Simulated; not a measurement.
**F₂ on a C(101) slab cut from the P6/mmm phase: a line through an energy map**

Aim: follow the energy of F₂ on a C(101) slab cut from the P6/mmm phase (12 atoms of substrate and one adsorbate in a 2 × 1 cell) along one coordinate, height of the F2 axis above the plane of C11, with the other held at distance F13-F14 = 2.039 Å.

Program: an electronic-structure code. Level of theory: DFT PBE, scalar-relativistic, plane waves, PAW. These are calculated values, not measurements.

20 further runs of the same task are left out: 2 that didn't finish, 18 set aside as unsound or not needed. Runs told in other sessions of the task aren't counted.

## 1. The starting structure

It takes space group P1 (No. 1, triclinic). The conventional cell has a = 4.933 Å, b = 8.872 Å, c = 22.791 Å, α = 90.00°, β = 90.00°, γ = 97.99°. C (site symmetry 1) has 2 C at 1.42 Å in its first shell of neighbours. C (site symmetry 1) is surrounded by 3 C at 1.42 Å. Around C (site symmetry 1) lie 3 C at 1.41 to 1.42 Å. C (site symmetry 1) is surrounded by 3 C at 1.41 to 1.49 Å. Only part of the 14 independent sites is listed.

Coordinates:

```xyz
14
Lattice="4.9327 0.0000 0.0000 -1.2332 8.7859 0.0000 0.0000 0.0000 22.7907" Properties=species:S:1:pos:R:3 pbc="T T T"
C     0.0000    0.6923    4.0000
C     2.4663    0.6923    4.0000
C     1.2332    0.8654    4.6906
C     3.6995    0.8654    4.6906
C     1.2332    1.2116    6.0718
C     3.6995    1.2116    6.0718
C     0.0000    1.3811    6.7447
C     2.4663    1.3811    6.7447
C     0.0000    1.7459    8.1881
C     2.4663    1.7459    8.1881
C     1.2332    1.9005    8.7907
C     3.6995    1.9005    8.7907
F     1.3749    0.8909    9.5907
F     1.0914    2.9101    9.5907
```

This is the geometry of the first run shown, built on a cell relaxed beforehand with the same method.

## 2. The scan

Atoms count from 1 in the order of the input.

F2 lies flat over one site of a rigid substrate while its bond length and height are varied.

First coordinate, distance F13-F14: 8 values from 1.320 to 2.997 Å. Second coordinate, height of the F2 axis above the plane of C11: 8 values from 0.80 to 3.60 Å.

Nothing else is relaxed. Points are written as (first, second).

## 3. The run at (2.039 Å, 0.80 Å)

A dipole layer in the vacuum cancels the field that periodic copies would set up if the slab's two faces differ.

input.yaml

```yaml
crystal:
  lattice:
    - [4.9326910638, 0.0, 0.0]
    - [-1.233172766, 8.7858796651, 0.0]
    - [0.0, 0.0, 22.7907133841]
  atoms:
    - { symbol: C, position: [0.0197005045, 0.0788020181, 0.1755100831] }
    - { symbol: C, position: [0.5197005045, 0.0788020181, 0.1755100831] }
    - { symbol: C, position: [0.2746256306, 0.0985025226, 0.2058124647] }
    - { symbol: C, position: [0.7746256306, 0.0985025226, 0.2058124647] }
    - { symbol: C, position: [0.2844758829, 0.1379035317, 0.2664172279] }
    - { symbol: C, position: [0.7844758829, 0.1379035317, 0.2664172279] }
    - { symbol: C, position: [0.0392967069, 0.1571967486, 0.2959398808] }
    - { symbol: C, position: [0.5392967069, 0.1571967486, 0.2959398808] }
    - { symbol: C, position: [0.0496769807, 0.1987213712, 0.3592739175] }
    - { symbol: C, position: [0.5496769807, 0.1987213712, 0.3592739175] }
    - { symbol: C, position: [0.3040736564, 0.2163109051, 0.3857147091] }
    - { symbol: C, position: [0.8040736564, 0.2163109051, 0.3857147091] }
    - { symbol: F, position: [0.3040736564, 0.1013988314, 0.4208167258] }
    - { symbol: F, position: [0.3040736564, 0.3312229789, 0.4208167258] }
basis:
  ecutwfc: 420
kpoints:
  mp_grid: { grid: [6, 3, 1] }
hamiltonian:
  xc: pbe
  pseudopotentials: { kind: paw, paw: { folder: soft_1 } }
scf:
  occupations: { method: gaussian, width: 0.1 }
output:
  forces: true
  eigenvalues: true
efield:
  axis: 3
  dipole_correction: true
  ramp_width: 0.04
```

Command:

```console
$ dft run input.yaml --threads 1 --pin off --max-ram 3072MiB --backend cpu --events-out ev --progress --plain --runs-dir out
```

Log, shortened:

```text
Warning: RAYON_NUM_THREADS=1 ignored (pool sized by the plan → 1); use --threads N
[...]
Pseudopotentials: kind: paw
Pseudopotential: C, paw, valence charge 4, recommended cutoff 420 eV (normal), <dir>
Pseudopotential: F, paw, valence charge 7, recommended cutoff 420 eV (normal), <dir>
Functional definition: PBE
[...]
Crystal: 14 atoms, lattice volume = 987.705 Å³
Basis set: ecut = 420 eV, 19263 PW (Γ), exchange–correlation on 72×120×320 points (8 copies of the dense FFT grid, shifted against one another)
Bands: 45, of which v1, the nominal top of the filled ones, is band 31 counted from 1 (30 counted from 0)
Symmetry: 1 space group operations
Space group: P1 (ITA 1), of the structure as read, at distance tolerance 1.0e-4 Å
k-points: 10 of 18 (time reversal used)
[...]
SCF iter   1: F=—  HF=-4621.110515 eV  |F-HF|=—  |Δ(HF+E_count)|=         —  Δρ=4.53e-2  dr2=1.77e1  ethr=3.10e-3  p=-0.000 e·Å  D=-1.07e-7 V/Å  ΔV_dip=0.00 eV  dr2_dipole=3.53e-1  V_vac-E_F(+/−)=8.65/8.65 eV  ⟨swp⟩=9.4  Hψ=2684  notcnv=0  defer=41
[...]
SCF iter  13: F=-4614.691683 eV  HF=-4614.691683 eV  |F-HF|=2.55e-7  |Δ(HF+E_count)|=   2.60e-7  Δρ=1.50e-6  dr2=2.49e-8  ethr=1.61e-10  p=0.021 e·Å  D=3.81e-3 V/Å  ΔV_dip=-0.09 eV  dr2_dipole=1.23e-9  V_vac-E_F(+/−)=6.10/6.19 eV  ⟨swp⟩=27.9  Hψ=3935  notcnv=0
[...]
SCF converged after 13 iterations
Free energy (F): -4614.691683 eV
[...]
E sigma→0 (E₀):  -4614.670254 eV
Entropy (-TS):   -0.042857 eV (-3.061 meV/atom)
Fermi energy:    -4.461508 eV
Dipole field:    D = 0.003834 V/Å  (p = 0.020929 e·Å, saw-weighted, corrected)
Work function:   Φ+ = 6.1016 eV   Φ− = 6.1890 eV
Levels:          The Fermi level and band energies are counted from a zero that moves with the ramp; work functions are not
[...]
--- Forces (eV/Å), atoms counted from 1 ---
  atom   1  C     -0.26028988     0.41797642     1.57478557
  atom   2  C      0.25576455     0.41542109     1.55864870
  atom   3  C     -0.00540075    -0.76634036    -2.83727157
  atom   4  C      0.00264158    -0.67141848    -2.68082409
  atom   5  C     -0.04590234     0.27288530     0.91088134
  atom   6  C      0.04132893     0.15955732     1.02338375
  atom   7  C     -0.63231848     0.38659660     1.34473925
  atom   8  C      0.59393594     0.26093446     1.44574612
[...]
--- Band table (eV; the first three rows and the last of 10) ---
[...]
```

It took 56 s on 1 thread of Arm Neoverse V2, shared host; peak memory 0.88 GiB.

From the log: work function 6.10 eV (top face), 6.19 eV (bottom face); gap on the mesh 0.05 eV, too small against the smearing to count; dipole along +c 0.021 e·Å per cell.

## 4. Grid point (2.039 Å, 1.12 Å)

Changes to input.yaml since step 3:

```diff
@@ -18,4 +18,4 @@
     - { symbol: C, position: [0.8040736564, 0.2163109051, 0.3857147091] }
-    - { symbol: F, position: [0.3040736564, 0.1013988314, 0.4208167258] }
-    - { symbol: F, position: [0.3040736564, 0.3312229789, 0.4208167258] }
+    - { symbol: F, position: [0.3040736564, 0.1013988314, 0.4348575324] }
+    - { symbol: F, position: [0.3040736564, 0.3312229789, 0.4348575324] }
 basis:
```

Command:

```console
$ dft run input.yaml --threads 1 --pin off --max-ram 3072MiB --backend cpu --events-out ev --progress --plain --runs-dir out
```

Log, shortened:

```text
Warning: RAYON_NUM_THREADS=1 ignored (pool sized by the plan → 1); use --threads N
[...]
Pseudopotentials: kind: paw
Pseudopotential: C, paw, valence charge 4, recommended cutoff 420 eV (normal), <dir>
Pseudopotential: F, paw, valence charge 7, recommended cutoff 420 eV (normal), <dir>
Functional definition: PBE
[...]
Crystal: 14 atoms, lattice volume = 987.705 Å³
Basis set: ecut = 420 eV, 19263 PW (Γ), exchange–correlation on 72×120×320 points (8 copies of the dense FFT grid, shifted against one another)
Bands: 45, of which v1, the nominal top of the filled ones, is band 31 counted from 1 (30 counted from 0)
Symmetry: 1 space group operations
Space group: P1 (ITA 1), of the structure as read, at distance tolerance 1.0e-4 Å
k-points: 10 of 18 (time reversal used)
[...]
SCF converged after 15 iterations
Free energy (F): -4614.876067 eV
[...]
E sigma→0 (E₀):  -4614.854814 eV
Entropy (-TS):   -0.042508 eV (-3.036 meV/atom)
Fermi energy:    -5.058588 eV
Dipole field:    D = -0.052099 V/Å  (p = -0.284376 e·Å, saw-weighted, corrected)
Work function:   Φ+ = 7.4202 eV   Φ− = 6.2328 eV
Levels:          The Fermi level and band energies are counted from a zero that moves with the ramp; work functions are not
[...]
--- Forces (eV/Å), atoms counted from 1 ---
  atom   1  C     -0.15919499     0.42764462     1.67419556
  atom   2  C      0.15647542     0.43910743     1.65940652
  atom   3  C     -0.00062786    -0.78101499    -2.95957831
  atom   4  C      0.00194311    -0.67769824    -2.71248227
  atom   5  C     -0.02836531     0.27902427     1.01605393
  atom   6  C      0.02898985     0.17480215     0.98662759
  atom   7  C     -0.46664180     0.33193062     1.24926563
  atom   8  C      0.44995624     0.35122044     1.29773431
[...]
--- Band table (eV; the first three rows and the last of 10) ---
[...]
```

It took 57 s on 1 thread of Arm Neoverse V2, shared host; peak memory 0.87 GiB.

Read from this run: work function 7.42 eV (top face), 6.23 eV (bottom face); dipole along +c -0.284 e·Å per cell.

## 5. Grid point (2.039 Å, 1.44 Å)

Changes to input.yaml since step 4:

```diff
@@ -18,4 +18,4 @@
     - { symbol: C, position: [0.8040736564, 0.2163109051, 0.3857147091] }
-    - { symbol: F, position: [0.3040736564, 0.1013988314, 0.4348575324] }
-    - { symbol: F, position: [0.3040736564, 0.3312229789, 0.4348575324] }
+    - { symbol: F, position: [0.3040736564, 0.1013988314, 0.4488983391] }
+    - { symbol: F, position: [0.3040736564, 0.3312229789, 0.4488983391] }
 basis:
```

Command:

```console
$ dft run input.yaml --threads 1 --pin off --max-ram 3072MiB --backend cpu --events-out ev --progress --plain --runs-dir out
```

Log, shortened:

```text
Warning: RAYON_NUM_THREADS=1 ignored (pool sized by the plan → 1); use --threads N
[...]
Pseudopotentials: kind: paw
Pseudopotential: C, paw, valence charge 4, recommended cutoff 420 eV (normal), <dir>
Pseudopotential: F, paw, valence charge 7, recommended cutoff 420 eV (normal), <dir>
Functional definition: PBE
[...]
Crystal: 14 atoms, lattice volume = 987.705 Å³
Basis set: ecut = 420 eV, 19263 PW (Γ), exchange–correlation on 72×120×320 points (8 copies of the dense FFT grid, shifted against one another)
Bands: 45, of which v1, the nominal top of the filled ones, is band 31 counted from 1 (30 counted from 0)
Symmetry: 1 space group operations
Space group: P1 (ITA 1), of the structure as read, at distance tolerance 1.0e-4 Å
k-points: 10 of 18 (time reversal used)
[...]
SCF converged after 21 iterations
Free energy (F): -4613.022077 eV
[...]
E sigma→0 (E₀):  -4612.987237 eV
Entropy (-TS):   -0.069680 eV (-4.977 meV/atom)
Fermi energy:    -5.521058 eV
Dipole field:    D = -0.096563 V/Å  (p = -0.527079 e·Å, saw-weighted, corrected)
Work function:   Φ+ = 8.4541 eV   Φ− = 6.2533 eV
Levels:          The Fermi level and band energies are counted from a zero that moves with the ramp; work functions are not
[...]
--- Forces (eV/Å), atoms counted from 1 ---
  atom   1  C     -0.06147225     0.50036908     1.91496400
  atom   2  C      0.06000616     0.44716921     1.91897156
  atom   3  C      0.00133249    -0.83148721    -3.35423085
  atom   4  C     -0.00008576    -0.73867465    -2.97395311
  atom   5  C     -0.01690803     0.34114683     1.30458716
  atom   6  C      0.01849981     0.23725777     1.11823514
  atom   7  C     -0.28959686     0.23674468     0.86429772
  atom   8  C      0.28407471     0.30685080     0.87953950
[...]
--- Band table (eV; the first three rows and the last of 10) ---
[...]
```

Wall time 69 s (1 thread of Arm Neoverse V2, shared host); peak memory 0.87 GiB.

From the log: work function 8.45 eV (top face), 6.25 eV (bottom face); dipole along +c -0.527 e·Å per cell.

## 6. The run at (2.039 Å, 1.76 Å)

Changes to input.yaml since step 5:

```diff
@@ -18,4 +18,4 @@
     - { symbol: C, position: [0.8040736564, 0.2163109051, 0.3857147091] }
-    - { symbol: F, position: [0.3040736564, 0.1013988314, 0.4488983391] }
-    - { symbol: F, position: [0.3040736564, 0.3312229789, 0.4488983391] }
+    - { symbol: F, position: [0.3040736564, 0.1013988314, 0.4629391457] }
+    - { symbol: F, position: [0.3040736564, 0.3312229789, 0.4629391457] }
 basis:
```

Command:

```console
$ dft run input.yaml --threads 1 --pin off --max-ram 3072MiB --backend cpu --events-out ev --progress --plain --runs-dir out
```

Log, shortened:

```text
Warning: RAYON_NUM_THREADS=1 ignored (pool sized by the plan → 1); use --threads N
[...]
Pseudopotentials: kind: paw
Pseudopotential: C, paw, valence charge 4, recommended cutoff 420 eV (normal), <dir>
Pseudopotential: F, paw, valence charge 7, recommended cutoff 420 eV (normal), <dir>
Functional definition: PBE
[...]
Crystal: 14 atoms, lattice volume = 987.705 Å³
Basis set: ecut = 420 eV, 19263 PW (Γ), exchange–correlation on 72×120×320 points (8 copies of the dense FFT grid, shifted against one another)
Bands: 45, of which v1, the nominal top of the filled ones, is band 31 counted from 1 (30 counted from 0)
Symmetry: 1 space group operations
Space group: P1 (ITA 1), of the structure as read, at distance tolerance 1.0e-4 Å
k-points: 10 of 18 (time reversal used)
[...]
SCF converged after 25 iterations
Free energy (F): -4611.249595 eV
[...]
E sigma→0 (E₀):  -4611.207696 eV
Entropy (-TS):   -0.083798 eV (-5.986 meV/atom)
Fermi energy:    -5.568151 eV
Dipole field:    D = -0.106452 V/Å  (p = -0.581059 e·Å, saw-weighted, corrected)
Work function:   Φ+ = 8.6528 eV   Φ− = 6.2267 eV
Levels:          The Fermi level and band energies are counted from a zero that moves with the ramp; work functions are not
[...]
--- Forces (eV/Å), atoms counted from 1 ---
  atom   1  C     -0.08160041     0.49429852     2.03290339
  atom   2  C      0.08107030     0.47794550     2.03438968
  atom   3  C      0.00084310    -0.88857694    -3.69774448
  atom   4  C     -0.00033236    -0.74613268    -2.99799680
  atom   5  C     -0.00666117     0.36867595     1.48454672
  atom   6  C      0.00809569     0.30925645     1.23784063
  atom   7  C     -0.03341799     0.17058540     0.48043941
  atom   8  C      0.03125752     0.22997957     0.47972861
[...]
--- Band table (eV; the first three rows and the last of 10) ---
[...]
```

It took 75 s on 1 thread of Arm Neoverse V2, shared host; peak memory 0.87 GiB.

Read from this run: work function 8.65 eV (top face), 6.23 eV (bottom face); dipole along +c -0.581 e·Å per cell.

## 7. The run at (2.039 Å, 2.08 Å)

Changes to input.yaml since step 6:

```diff
@@ -18,4 +18,4 @@
     - { symbol: C, position: [0.8040736564, 0.2163109051, 0.3857147091] }
-    - { symbol: F, position: [0.3040736564, 0.1013988314, 0.4629391457] }
-    - { symbol: F, position: [0.3040736564, 0.3312229789, 0.4629391457] }
+    - { symbol: F, position: [0.3040736564, 0.1013988314, 0.4769799524] }
+    - { symbol: F, position: [0.3040736564, 0.3312229789, 0.4769799524] }
 basis:
```

Command:

```console
$ dft run input.yaml --threads 1 --pin off --max-ram 3072MiB --backend cpu --events-out ev --progress --plain --runs-dir out
```

Log, shortened:

```text
Warning: RAYON_NUM_THREADS=1 ignored (pool sized by the plan → 1); use --threads N
[...]
Pseudopotentials: kind: paw
Pseudopotential: C, paw, valence charge 4, recommended cutoff 420 eV (normal), <dir>
Pseudopotential: F, paw, valence charge 7, recommended cutoff 420 eV (normal), <dir>
Functional definition: PBE
[...]
Crystal: 14 atoms, lattice volume = 987.705 Å³
Basis set: ecut = 420 eV, 19263 PW (Γ), exchange–correlation on 72×120×320 points (8 copies of the dense FFT grid, shifted against one another)
Bands: 45, of which v1, the nominal top of the filled ones, is band 31 counted from 1 (30 counted from 0)
Symmetry: 1 space group operations
Space group: P1 (ITA 1), of the structure as read, at distance tolerance 1.0e-4 Å
k-points: 10 of 18 (time reversal used)
[...]
SCF converged after 22 iterations
Free energy (F): -4609.904718 eV
[...]
E sigma→0 (E₀):  -4609.847732 eV
Entropy (-TS):   -0.113971 eV (-8.141 meV/atom)
Fermi energy:    -5.626166 eV
Dipole field:    D = -0.114679 V/Å  (p = -0.625964 e·Å, saw-weighted, corrected)
Work function:   Φ+ = 8.8608 eV   Φ− = 6.2472 eV
Levels:          The Fermi level and band energies are counted from a zero that moves with the ramp; work functions are not
[...]
--- Forces (eV/Å), atoms counted from 1 ---
  atom   1  C     -0.20836879     0.44235080     1.81683238
  atom   2  C      0.20785851     0.43268174     1.81630685
  atom   3  C      0.00120037    -0.84265350    -3.44569519
  atom   4  C     -0.00072813    -0.66645865    -2.67264730
  atom   5  C     -0.00374983     0.31818707     1.25245268
  atom   6  C      0.00429354     0.31463303     1.22117377
  atom   7  C      0.10227941     0.15740094     0.45712609
  atom   8  C     -0.10232911     0.19537311     0.45320421
[...]
--- Band table (eV; the first three rows and the last of 10) ---
[...]
```

Wall time 76 s (1 thread of Arm Neoverse V2, shared host); peak memory 0.87 GiB.

Read from this run: work function 8.86 eV (top face), 6.25 eV (bottom face); dipole along +c -0.626 e·Å per cell.

## 8. The line in numbers

```
height of the F2 axis above the plane of C11 (Å)  step  energy (eV)  slope (eV per Å)  band gap on the k-mesh (eV)  dipole moment (e·Å)
                                            0.80     3         0.18              −6.9                        0.051                 0.02
                                            1.12     4          0.0               4.0                        0.000                −0.28
                                            1.44     5          1.9               6.3                        0.000                −0.53
                                            1.76     6          3.6               4.9                        0.000                −0.58
                                            2.08     7          5.0               3.3                        0.000                −0.63
```

Energies count from the lowest point of the line. Slopes come from the forces (and the stress, where the cell changes), not from differences of energies.

In words: The lowest point computed on the line is at 1.12 Å. The highest point computed, at 2.08 Å, lies 5.0 eV above the lowest. The gap on the mesh reads zero on part of the line; semilocal functionals close small gaps early. This is one cut through a surface in two coordinates; the map's lowest point lies off it. The gap on the mesh closes on part of the grid. The runs have no spin polarisation; an open-shell atom or a torn bond's fragment regains its moment more than about 2.3 Å from its partners, so points where that holds lie too high, by up to some tenths of an eV; an intact closed-shell molecule is not affected. The final runs have no spin polarisation, so a magnetic state may lie lower.
